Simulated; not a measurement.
# CH3Ga (singlet): PBE, r2SCAN, PBE0, B3LYP, wB97M-V, B2PLYP, RPA-PBE over vertical spin and charge gaps, cc-pVDZ

Aim: run CH3Ga (singlet) with these functionals over vertical spin and charge gaps, and hold them against the top wave-function level at the same points.

Computed with an electronic-structure code, Gaussian basis. Level: cc-pVDZ, all electrons in the functionals, frozen cores in the correlation of double hybrids and RPA.

To be run: PBE, r2SCAN, PBE0, B3LYP, wB97M-V, B2PLYP, RPA-PBE, at charge 0, singlet; charge 0, triplet; charge 1, doublet.

8 further runs of the same task are left out: 4 for a known fault of the program, 4 set aside as unsound or not needed.

### 1 The system

The geometry is a PBE0/def2-TZVP stationary point (not a proven minimum). No spin-orbit coupling is included. The filled d shell of Ga may be among the frozen orbitals whatever the setting's name suggests; the logs give the count.

5 atoms, charge 0, spin multiplicity 1.

Atoms are counted from 1 here; the program's logs count them from 0.

Bond lengths: C1–Ga2 1.774 Å, C1–H3 1.083 Å, C1–H4 1.083 Å, Ga2–H5 1.531 Å. Angles: Ga2–C1–H3 121.4°, Ga2–C1–H4 121.4°, H3–C1–H4 117.2°, C1–Ga2–H5 180.0°.

Geometry (Å):

```mol
CH3Ga
  3D, bonds by distance, orders not assigned

  5  4  0  0  0  0  0  0  0  0999 V2000
    0.0000    0.0000    1.4854 C   0  0
    0.0000    0.0000   -0.2888 Ga  0  0
    0.0000    0.9244    2.0499 H   0  0
    0.0000   -0.9244    2.0499 H   0  0
    0.0000    0.0000   -1.8201 H   0  0
  1  2  8  0
  1  3  8  0
  1  4  8  0
  2  5  8  0
M  END
```

No dispersion term is added; wB97M-V holds VV10 nonlocal correlation. B3LYP takes the VWN-RPA correlation.

The geometry shown and the zero of energy belong to the point charge 0, singlet. The yardstick, UCCSDT(Q), and other wave-function levels (R restricted, U unrestricted, valence and pair active spaces) come from earlier runs.

### 2 PBE, charge 0, singlet

in.yaml reads:

```yaml
crystal:
  periodic: [false, false, false]
  atoms:
    - {symbol: C, position_ang: [0.000000, 0.000000, 1.485416]}
    - {symbol: Ga, position_ang: [0.000000, 0.000000, -0.288840]}
    - {symbol: H, position_ang: [0.000000, 0.924425, 2.049945]}
    - {symbol: H, position_ang: [0.000000, -0.924425, 2.049945]}
    - {symbol: H, position_ang: [0.000000, 0.000000, -1.820112]}
basis:
  gaussian: {orbitals: cc-pVDZ}
magnetization: {spin_polarized: true, initial_magnetization: 0}
hamiltonian: {xc: {name: PBE}}
output: {orbitals: {seedname: orbitals}}
```

The run is started by

```console
$ dft run in.yaml --threads 1 --pin off --events-out ev --progress --plain --max-ram 4096MiB --backend cpu
```

Standard output:

```text
Functional definition: PBE
  name "PBE"
  cite "Perdew, Burke & Ernzerhof, Phys. Rev. Lett. 77, 3865 (1996) doi:10.1103/PhysRevLett.77.3865"
  parent pbe
  parameter kappa = 0.804
  parameter beta = 0.06672455060314922
  exchange = pbe_x(kappa = kappa, mu = beta*pi^2/3)
  correlation = pbe_c(beta = beta)
732 factors; their error is unknown
mean field evaluation 1: about -53437.1886 eV, gradient 5.0e1 eV
mean field evaluation 2: about -53340.3187 eV, gradient 9.6e1 eV
mean field evaluation 4: about -53450.1988 eV, gradient 1.0e1 eV
mean field evaluation 8: about -53451.0982 eV, gradient 1.7e-1 eV
mean field evaluation 16: about -53451.0835 eV, gradient 5.8e-5 eV
mean field -53451.08347952 eV, -1964.2910874268 hartree, gradient 5.8e-5 eV, S^2 0.000000; 0 other end points of the search recorded, 0 dependent functions left out
reference -53451.08351248 eV, -1964.2910886378 hartree; 20, 20 occupied and 36, 36 virtual orbitals, 732 factors
Total energy: -53451.08351248 eV, -1964.2910886378 hartree
```

Wall time 1.1 s (1 thread of AMD EPYC 7R13, shared host).

From the report: ⟨S²⟩ of the determinant 0.000 (pure singlet: 0.00).

### 3 PBE, charge 0, triplet

in.yaml: that of step 2 with these lines changed.

```diff
@@ -10,3 +10,3 @@
   gaussian: {orbitals: cc-pVDZ}
-magnetization: {spin_polarized: true, initial_magnetization: 0}
+magnetization: {spin_polarized: true, initial_magnetization: 2}
 hamiltonian: {xc: {name: PBE}}
```

Same command.

Standard output:

```text
Functional definition: PBE
  name "PBE"
  cite "Perdew, Burke & Ernzerhof, Phys. Rev. Lett. 77, 3865 (1996) doi:10.1103/PhysRevLett.77.3865"
  parent pbe
  parameter kappa = 0.804
  parameter beta = 0.06672455060314922
  exchange = pbe_x(kappa = kappa, mu = beta*pi^2/3)
  correlation = pbe_c(beta = beta)
732 factors; their error is unknown
mean field evaluation 1: about -53444.4181 eV, gradient 2.9e1 eV
mean field evaluation 2: about -53433.1526 eV, gradient 4.8e1 eV
mean field evaluation 4: about -53449.0587 eV, gradient 2.0e0 eV
mean field evaluation 8: about -53449.0781 eV, gradient 2.4e-2 eV
mean field evaluation 16: about -53448.2530 eV, gradient 3.1e0 eV
mean field evaluation 32: about -53448.9917 eV, gradient 8.2e-1 eV
mean field -53449.07807824 eV, -1964.2173902890 hartree, gradient 5.3e-6 eV, S^2 2.005473; 5 other end points of the search recorded, 0 dependent functions left out
reference -53449.07811572 eV, -1964.2173916665 hartree; 21, 19 occupied and 35, 37 virtual orbitals, 732 factors
Total energy: -53449.07811572 eV, -1964.2173916665 hartree
```

Wall time 2.5 s (1 thread of AMD EPYC 7R13, shared host).

From the report: ⟨S²⟩ of the determinant 2.005 (pure triplet: 2.00).

From charge 0, singlet: +193.5 kJ/mol.

### 4 PBE, charge 1, doublet

in.yaml: that of step 3 with these lines changed.

```diff
@@ -10,3 +10,4 @@
   gaussian: {orbitals: cc-pVDZ}
-magnetization: {spin_polarized: true, initial_magnetization: 2}
+total_charge: 1
+magnetization: {spin_polarized: true, initial_magnetization: 1}
 hamiltonian: {xc: {name: PBE}}
```

Same command.

Standard output:

```text
Functional definition: PBE
  name "PBE"
  cite "Perdew, Burke & Ernzerhof, Phys. Rev. Lett. 77, 3865 (1996) doi:10.1103/PhysRevLett.77.3865"
  parent pbe
  parameter kappa = 0.804
  parameter beta = 0.06672455060314922
  exchange = pbe_x(kappa = kappa, mu = beta*pi^2/3)
  correlation = pbe_c(beta = beta)
732 factors; their error is unknown
mean field evaluation 1: about -53407.4223 eV, gradient 7.0e1 eV
mean field evaluation 2: about -53213.3679 eV, gradient 1.2e2 eV
mean field evaluation 4: about -53442.7638 eV, gradient 9.2e0 eV
mean field evaluation 8: about -53443.5014 eV, gradient 6.5e-2 eV
mean field evaluation 16: about -53407.4223 eV, gradient 7.0e1 eV
mean field -53443.48675461 eV, -1964.0119129354 hartree, gradient 6.4e-5 eV, S^2 0.752949; 2 other end points of the search recorded, 0 dependent functions left out
reference -53443.48679047 eV, -1964.0119142534 hartree; 20, 19 occupied and 36, 37 virtual orbitals, 732 factors
Total energy: -53443.48679047 eV, -1964.0119142534 hartree
```

It took 2.3 s on 1 thread of AMD EPYC 7R13, shared host.

From the report: ⟨S²⟩ of the determinant 0.753 (pure doublet: 0.75).

From charge 0, singlet: +733.0 kJ/mol.

### 5 r2SCAN, charge 0, singlet

in.yaml: that of step 4 with these lines changed.

```diff
@@ -10,5 +10,3 @@
   gaussian: {orbitals: cc-pVDZ}
-total_charge: 1
-magnetization: {spin_polarized: true, initial_magnetization: 1}
-hamiltonian: {xc: {name: PBE}}
-output: {orbitals: {seedname: orbitals}}
+magnetization: {spin_polarized: true, initial_magnetization: 0}
+hamiltonian: {xc: {name: r2SCAN}}
```

Same command.

Standard output:

```text
Functional definition: r2SCAN
  name "r2SCAN"
  cite "Furness, Kaplan, Ning, Perdew & Sun, J. Phys. Chem. Lett. 11, 8208 (2020) doi:10.1021/acs.jpclett.0c02405"
  cite "Furness, Kaplan, Ning, Perdew & Sun, J. Phys. Chem. Lett. 11, 9248 (2020) doi:10.1021/acs.jpclett.0c03077"
  parent r2scan
  parameter k0 = 0.174
  parameter k1 = 0.065
  parameter a1 = 4.9479
  exchange = r2scan_x(k0 = k0, k1 = k1, a1 = a1)
  correlation = r2scan_c
732 factors; their error is unknown
mean field evaluation 1: about -53448.0300 eV, gradient 4.5e1 eV
mean field evaluation 2: about -53373.2868 eV, gradient 9.4e1 eV
mean field evaluation 4: about -53458.9799 eV, gradient 8.2e0 eV
mean field evaluation 8: about -53459.5260 eV, gradient 1.4e-1 eV
mean field evaluation 16: about -53459.5111 eV, gradient 1.4e-5 eV
mean field -53459.51112666 eV, -1964.6007977466 hartree, gradient 1.4e-5 eV, S^2 0.000000; 1 other end points of the search recorded, 0 dependent functions left out
reference -53459.51113925 eV, -1964.6007982092 hartree; 20, 20 occupied and 36, 36 virtual orbitals, 732 factors
Total energy: -53459.51113925 eV, -1964.6007982092 hartree
```

Wall time 2.8 s (1 thread of AMD EPYC 7R13, shared host).

From the report: ⟨S²⟩ of the determinant 0.000 (pure singlet: 0.00).

### 6 r2SCAN, charge 0, triplet

in.yaml: that of step 5 with these lines changed.

```diff
@@ -10,3 +10,4 @@
   gaussian: {orbitals: cc-pVDZ}
-magnetization: {spin_polarized: true, initial_magnetization: 0}
+magnetization: {spin_polarized: true, initial_magnetization: 2}
 hamiltonian: {xc: {name: r2SCAN}}
+output: {forces: true}
```

The command is unchanged.

Standard output, cut to the lines that bear on the results:

```text
Functional definition: r2SCAN
  name "r2SCAN"
  cite "Furness, Kaplan, Ning, Perdew & Sun, J. Phys. Chem. Lett. 11, 8208 (2020) doi:10.1021/acs.jpclett.0c02405"
  cite "Furness, Kaplan, Ning, Perdew & Sun, J. Phys. Chem. Lett. 11, 9248 (2020) doi:10.1021/acs.jpclett.0c03077"
  parent r2scan
[...]
732 factors; their error is unknown
[...]
mean field -53457.78101418 eV, -1964.5372172857 hartree, gradient 4.1e-5 eV, S^2 2.012176; 4 other end points of the search recorded, 0 dependent functions left out
[...]
reference -53457.78102783 eV, -1964.5372177875 hartree; 21, 19 occupied and 35, 37 virtual orbitals, 732 factors
Total energy: -53457.78102783 eV, -1964.5372177875 hartree
Atom 0 at     0.000000     0.000000     1.485416 Å, force    -0.000000     0.000000     2.461501 eV/Å
Atom 1 at     0.000000     0.000000    -0.288840 Å, force     0.000000     0.000000    -3.675542 eV/Å
Atom 2 at     0.000000     0.924425     2.049945 Å, force     0.000000     0.264804     0.469704 eV/Å
Atom 3 at     0.000000    -0.924425     2.049945 Å, force     0.000000    -0.264804     0.469704 eV/Å
Atom 4 at     0.000000     0.000000    -1.820112 Å, force    -0.000000     0.000000     0.274632 eV/Å
Dipole moment:     0.000000     0.000000     0.298936 e Å
```

It took 7 s on 1 thread of AMD EPYC 7R13, shared host.

From the report: ⟨S²⟩ of the determinant 2.012 (pure triplet: 2.00).

From charge 0, singlet: +166.9 kJ/mol.

### 7 r2SCAN, charge 1, doublet

in.yaml: that of step 6 with these lines changed.

```diff
@@ -10,3 +10,4 @@
   gaussian: {orbitals: cc-pVDZ}
-magnetization: {spin_polarized: true, initial_magnetization: 2}
+total_charge: 1
+magnetization: {spin_polarized: true, initial_magnetization: 1}
 hamiltonian: {xc: {name: r2SCAN}}
```

Launched as before.

Standard output, cut to the lines that bear on the results:

```text
Functional definition: r2SCAN
  name "r2SCAN"
  cite "Furness, Kaplan, Ning, Perdew & Sun, J. Phys. Chem. Lett. 11, 8208 (2020) doi:10.1021/acs.jpclett.0c02405"
  cite "Furness, Kaplan, Ning, Perdew & Sun, J. Phys. Chem. Lett. 11, 9248 (2020) doi:10.1021/acs.jpclett.0c03077"
  parent r2scan
[...]
732 factors; their error is unknown
[...]
mean field -53452.08644390 eV, -1964.3279456877 hartree, gradient 4.2e-5 eV, S^2 0.755278; 2 other end points of the search recorded, 0 dependent functions left out
[...]
reference -53452.08645655 eV, -1964.3279461526 hartree; 20, 19 occupied and 36, 37 virtual orbitals, 732 factors
Total energy: -53452.08645655 eV, -1964.3279461526 hartree
Atom 0 at     0.000000     0.000000     1.485416 Å, force     0.000000     0.000000     1.833046 eV/Å
Atom 1 at     0.000000     0.000000    -0.288840 Å, force     0.000000    -0.000000    -2.764550 eV/Å
Atom 2 at     0.000000     0.924425     2.049945 Å, force    -0.000000     0.407706     0.361477 eV/Å
Atom 3 at     0.000000    -0.924425     2.049945 Å, force    -0.000000    -0.407706     0.361477 eV/Å
Atom 4 at     0.000000     0.000000    -1.820112 Å, force    -0.000000    -0.000000     0.208549 eV/Å
Dipole moment:    -0.000000     0.000000     0.079491 e Å
```

It took 6.5 s on 1 thread of AMD EPYC 7R13, shared host.

From the report: ⟨S²⟩ of the determinant 0.755 (pure doublet: 0.75).

From charge 0, singlet: +716.4 kJ/mol.

### 8 PBE0, charge 0, singlet

in.yaml: that of step 7 with these lines changed.

```diff
@@ -10,5 +10,4 @@
   gaussian: {orbitals: cc-pVDZ}
-total_charge: 1
-magnetization: {spin_polarized: true, initial_magnetization: 1}
-hamiltonian: {xc: {name: r2SCAN}}
-output: {forces: true}
+magnetization: {spin_polarized: true, initial_magnetization: 0}
+hamiltonian: {xc: {name: PBE0}}
+output: {orbitals: {seedname: orbitals}}
```

The command is unchanged.

Standard output:

```text
Functional definition: PBE0
  name "PBE0"
  cite "Adamo & Barone, J. Chem. Phys. 110, 6158 (1999) doi:10.1063/1.478522"
  cite "Perdew, Burke & Ernzerhof, Phys. Rev. Lett. 77, 3865 (1996) doi:10.1103/PhysRevLett.77.3865"
  parent pbe
  parameter a = 0.25
  parameter kappa = 0.804
  parameter beta = 0.06672455060314922
  exchange = (1 - a)*pbe_x(kappa = kappa, mu = beta*pi^2/3) + a*exact_x
  correlation = pbe_c(beta = beta)
585 factors; integrals over basis functions are off by at most 1.1e-3 eV
mean field evaluation 1: about -53442.8792 eV, gradient 4.1e1 eV
mean field evaluation 2: about -53407.7722 eV, gradient 7.3e1 eV
mean field evaluation 4: about -53452.1647 eV, gradient 3.1e0 eV
mean field evaluation 8: about -53452.2853 eV, gradient 4.2e-1 eV
mean field evaluation 16: about -53452.2864 eV, gradient 3.0e-5 eV
mean field -53452.28644572 eV, -1964.3352956193 hartree, gradient 3.0e-5 eV, S^2 0.000000; 1 other end points of the search recorded, 0 dependent functions left out
reference -53452.28647077 eV, -1964.3352965397 hartree; 20, 20 occupied and 36, 36 virtual orbitals, 585 factors
Total energy: -53452.28647077 eV, -1964.3352965397 hartree
```

Run time: 1.8 s. Hardware: 1 thread of AMD EPYC 7R13, shared host.

From the report: ⟨S²⟩ of the determinant 0.000 (pure singlet: 0.00).

### 9 PBE0, charge 0, triplet

in.yaml: that of step 8 with these lines changed.

```diff
@@ -10,4 +10,4 @@
   gaussian: {orbitals: cc-pVDZ}
-magnetization: {spin_polarized: true, initial_magnetization: 0}
+magnetization: {spin_polarized: true, initial_magnetization: 2}
 hamiltonian: {xc: {name: PBE0}}
-output: {orbitals: {seedname: orbitals}}
+output: {forces: true, orbitals: {seedname: orbitals}}
```

The command is unchanged.

Standard output, cut to the lines that bear on the results:

```text
Functional definition: PBE0
  name "PBE0"
  cite "Adamo & Barone, J. Chem. Phys. 110, 6158 (1999) doi:10.1063/1.478522"
  cite "Perdew, Burke & Ernzerhof, Phys. Rev. Lett. 77, 3865 (1996) doi:10.1103/PhysRevLett.77.3865"
  parent pbe
[...]
585 factors; integrals over basis functions are off by at most 1.1e-3 eV
[...]
mean field -53450.46029253 eV, -1964.2681857271 hartree, gradient 5.9e-6 eV, S^2 2.007953; 1 other end points of the search recorded, 0 dependent functions left out
[...]
reference -53450.46032091 eV, -1964.2681867704 hartree; 21, 19 occupied and 35, 37 virtual orbitals, 585 factors
Total energy: -53450.46032091 eV, -1964.2681867704 hartree
Atom 0 at     0.000000     0.000000     1.485416 Å, force    -0.000000     0.000000     2.548279 eV/Å
Atom 1 at     0.000000     0.000000    -0.288840 Å, force    -0.000000     0.000000    -3.643836 eV/Å
Atom 2 at     0.000000     0.924425     2.049945 Å, force     0.000000     0.248750     0.455188 eV/Å
Atom 3 at     0.000000    -0.924425     2.049945 Å, force    -0.000000    -0.248750     0.455188 eV/Å
Atom 4 at     0.000000     0.000000    -1.820112 Å, force    -0.000000    -0.000000     0.185180 eV/Å
Dipole moment:     0.000000     0.000000     0.296209 e Å
```

Wall time 2.4 s (1 thread of AMD EPYC 7R13, shared host).

From the report: ⟨S²⟩ of the determinant 2.008 (pure triplet: 2.00).

From charge 0, singlet: +176.2 kJ/mol.

### 10 PBE0, charge 1, doublet

in.yaml: that of step 9 with these lines changed.

```diff
@@ -10,3 +10,4 @@
   gaussian: {orbitals: cc-pVDZ}
-magnetization: {spin_polarized: true, initial_magnetization: 2}
+total_charge: 1
+magnetization: {spin_polarized: true, initial_magnetization: 1}
 hamiltonian: {xc: {name: PBE0}}
```

The command is unchanged.

Standard output, cut to the lines that bear on the results:

```text
Functional definition: PBE0
  name "PBE0"
  cite "Adamo & Barone, J. Chem. Phys. 110, 6158 (1999) doi:10.1063/1.478522"
  cite "Perdew, Burke & Ernzerhof, Phys. Rev. Lett. 77, 3865 (1996) doi:10.1103/PhysRevLett.77.3865"
  parent pbe
[...]
585 factors; integrals over basis functions are off by at most 1.1e-3 eV
[...]
mean field -53444.88142880 eV, -1964.0631662668 hartree, gradient 4.7e-5 eV, S^2 0.753593; 2 other end points of the search recorded, 0 dependent functions left out
[...]
reference -53444.88145492 eV, -1964.0631672265 hartree; 20, 19 occupied and 36, 37 virtual orbitals, 585 factors
Total energy: -53444.88145492 eV, -1964.0631672265 hartree
Atom 0 at     0.000000     0.000000     1.485416 Å, force    -0.000000    -0.000000     1.940833 eV/Å
Atom 1 at     0.000000     0.000000    -0.288840 Å, force     0.000000     0.000000    -2.750958 eV/Å
Atom 2 at     0.000000     0.924425     2.049945 Å, force     0.000000     0.397955     0.350016 eV/Å
Atom 3 at     0.000000    -0.924425     2.049945 Å, force     0.000000    -0.397955     0.350016 eV/Å
Atom 4 at     0.000000     0.000000    -1.820112 Å, force     0.000000    -0.000000     0.110094 eV/Å
Dipole moment:    -0.000000     0.000000     0.068753 e Å
```

It took 3.7 s on 1 thread of AMD EPYC 7R13, shared host.

From the report: ⟨S²⟩ of the determinant 0.754 (pure doublet: 0.75).

From charge 0, singlet: +714.5 kJ/mol.

### 11 B3LYP, charge 0, singlet

in.yaml: that of step 10 with these lines changed.

```diff
@@ -10,5 +10,3 @@
   gaussian: {orbitals: cc-pVDZ}
-total_charge: 1
-magnetization: {spin_polarized: true, initial_magnetization: 1}
-hamiltonian: {xc: {name: PBE0}}
-output: {forces: true, orbitals: {seedname: orbitals}}
+magnetization: {spin_polarized: true, initial_magnetization: 0}
+hamiltonian: {xc: {name: B3LYP}}
```

Launched as before.

Standard output, cut to the lines that bear on the results:

```text
Functional definition: B3LYP
  name "B3LYP"
  cite "Stephens, Devlin, Chabalowski & Frisch, J. Phys. Chem. 98, 11623 (1994) doi:10.1021/j100096a001"
  cite "Becke, Phys. Rev. A 38, 3098 (1988) doi:10.1103/PhysRevA.38.3098"
  cite "Lee, Yang & Parr, Phys. Rev. B 37, 785 (1988) doi:10.1103/PhysRevB.37.785"
  cite "Vosko, Wilk & Nusair, Can. J. Phys. 58, 1200 (1980) doi:10.1139/p80-159"
[...]
585 factors; integrals over basis functions are off by at most 1.1e-3 eV
[...]
mean field -53462.05006773 eV, -1964.6941021100 hartree, gradient 1.6e-5 eV, S^2 0.000000; 1 other end points of the search recorded, 0 dependent functions left out
reference -53462.05027094 eV, -1964.6941095778 hartree; 20, 20 occupied and 36, 36 virtual orbitals, 585 factors
Total energy: -53462.05027094 eV, -1964.6941095778 hartree
```

Wall time 1.7 s (1 thread of AMD EPYC 7R13, shared host).

From the report: ⟨S²⟩ of the determinant 0.000 (pure singlet: 0.00).

### 12 B3LYP, charge 0, triplet

in.yaml: that of step 11 with these lines changed.

```diff
@@ -10,3 +10,3 @@
   gaussian: {orbitals: cc-pVDZ}
-magnetization: {spin_polarized: true, initial_magnetization: 0}
+magnetization: {spin_polarized: true, initial_magnetization: 2}
 hamiltonian: {xc: {name: B3LYP}}
```

The command is unchanged.

Standard output, cut to the lines that bear on the results:

```text
Functional definition: B3LYP
  name "B3LYP"
  cite "Stephens, Devlin, Chabalowski & Frisch, J. Phys. Chem. 98, 11623 (1994) doi:10.1021/j100096a001"
  cite "Becke, Phys. Rev. A 38, 3098 (1988) doi:10.1103/PhysRevA.38.3098"
  cite "Lee, Yang & Parr, Phys. Rev. B 37, 785 (1988) doi:10.1103/PhysRevB.37.785"
  cite "Vosko, Wilk & Nusair, Can. J. Phys. 58, 1200 (1980) doi:10.1139/p80-159"
[...]
585 factors; integrals over basis functions are off by at most 1.1e-3 eV
[...]
mean field -53460.09817258 eV, -1964.6223712861 hartree, gradient 1.7e-5 eV, S^2 2.005555; 3 other end points of the search recorded, 0 dependent functions left out
reference -53460.09838073 eV, -1964.6223789357 hartree; 21, 19 occupied and 35, 37 virtual orbitals, 585 factors
Total energy: -53460.09838073 eV, -1964.6223789357 hartree
```

It took 3.6 s on 1 thread of AMD EPYC 7R13, shared host.

From the report: ⟨S²⟩ of the determinant 2.006 (pure triplet: 2.00).

From charge 0, singlet: +188.3 kJ/mol.

### 13 B3LYP, charge 1, doublet

in.yaml: that of step 12 with these lines changed.

```diff
@@ -10,3 +10,4 @@
   gaussian: {orbitals: cc-pVDZ}
-magnetization: {spin_polarized: true, initial_magnetization: 2}
+total_charge: 1
+magnetization: {spin_polarized: true, initial_magnetization: 1}
 hamiltonian: {xc: {name: B3LYP}}
```

Launched as before.

Standard output, cut to the lines that bear on the results:

```text
Functional definition: B3LYP
  name "B3LYP"
  cite "Stephens, Devlin, Chabalowski & Frisch, J. Phys. Chem. 98, 11623 (1994) doi:10.1021/j100096a001"
  cite "Becke, Phys. Rev. A 38, 3098 (1988) doi:10.1103/PhysRevA.38.3098"
  cite "Lee, Yang & Parr, Phys. Rev. B 37, 785 (1988) doi:10.1103/PhysRevB.37.785"
  cite "Vosko, Wilk & Nusair, Can. J. Phys. 58, 1200 (1980) doi:10.1139/p80-159"
[...]
585 factors; integrals over basis functions are off by at most 1.1e-3 eV
[...]
mean field -53454.52491372 eV, -1964.4175578009 hartree, gradient 3.3e-5 eV, S^2 0.752937; 2 other end points of the search recorded, 0 dependent functions left out
reference -53454.52512243 eV, -1964.4175654706 hartree; 20, 19 occupied and 36, 37 virtual orbitals, 585 factors
Total energy: -53454.52512243 eV, -1964.4175654706 hartree
```

Run time: 3.4 s. Hardware: 1 thread of AMD EPYC 7R13, shared host.

From the report: ⟨S²⟩ of the determinant 0.753 (pure doublet: 0.75).

From charge 0, singlet: +726.1 kJ/mol.

[end of part 1 of 2]
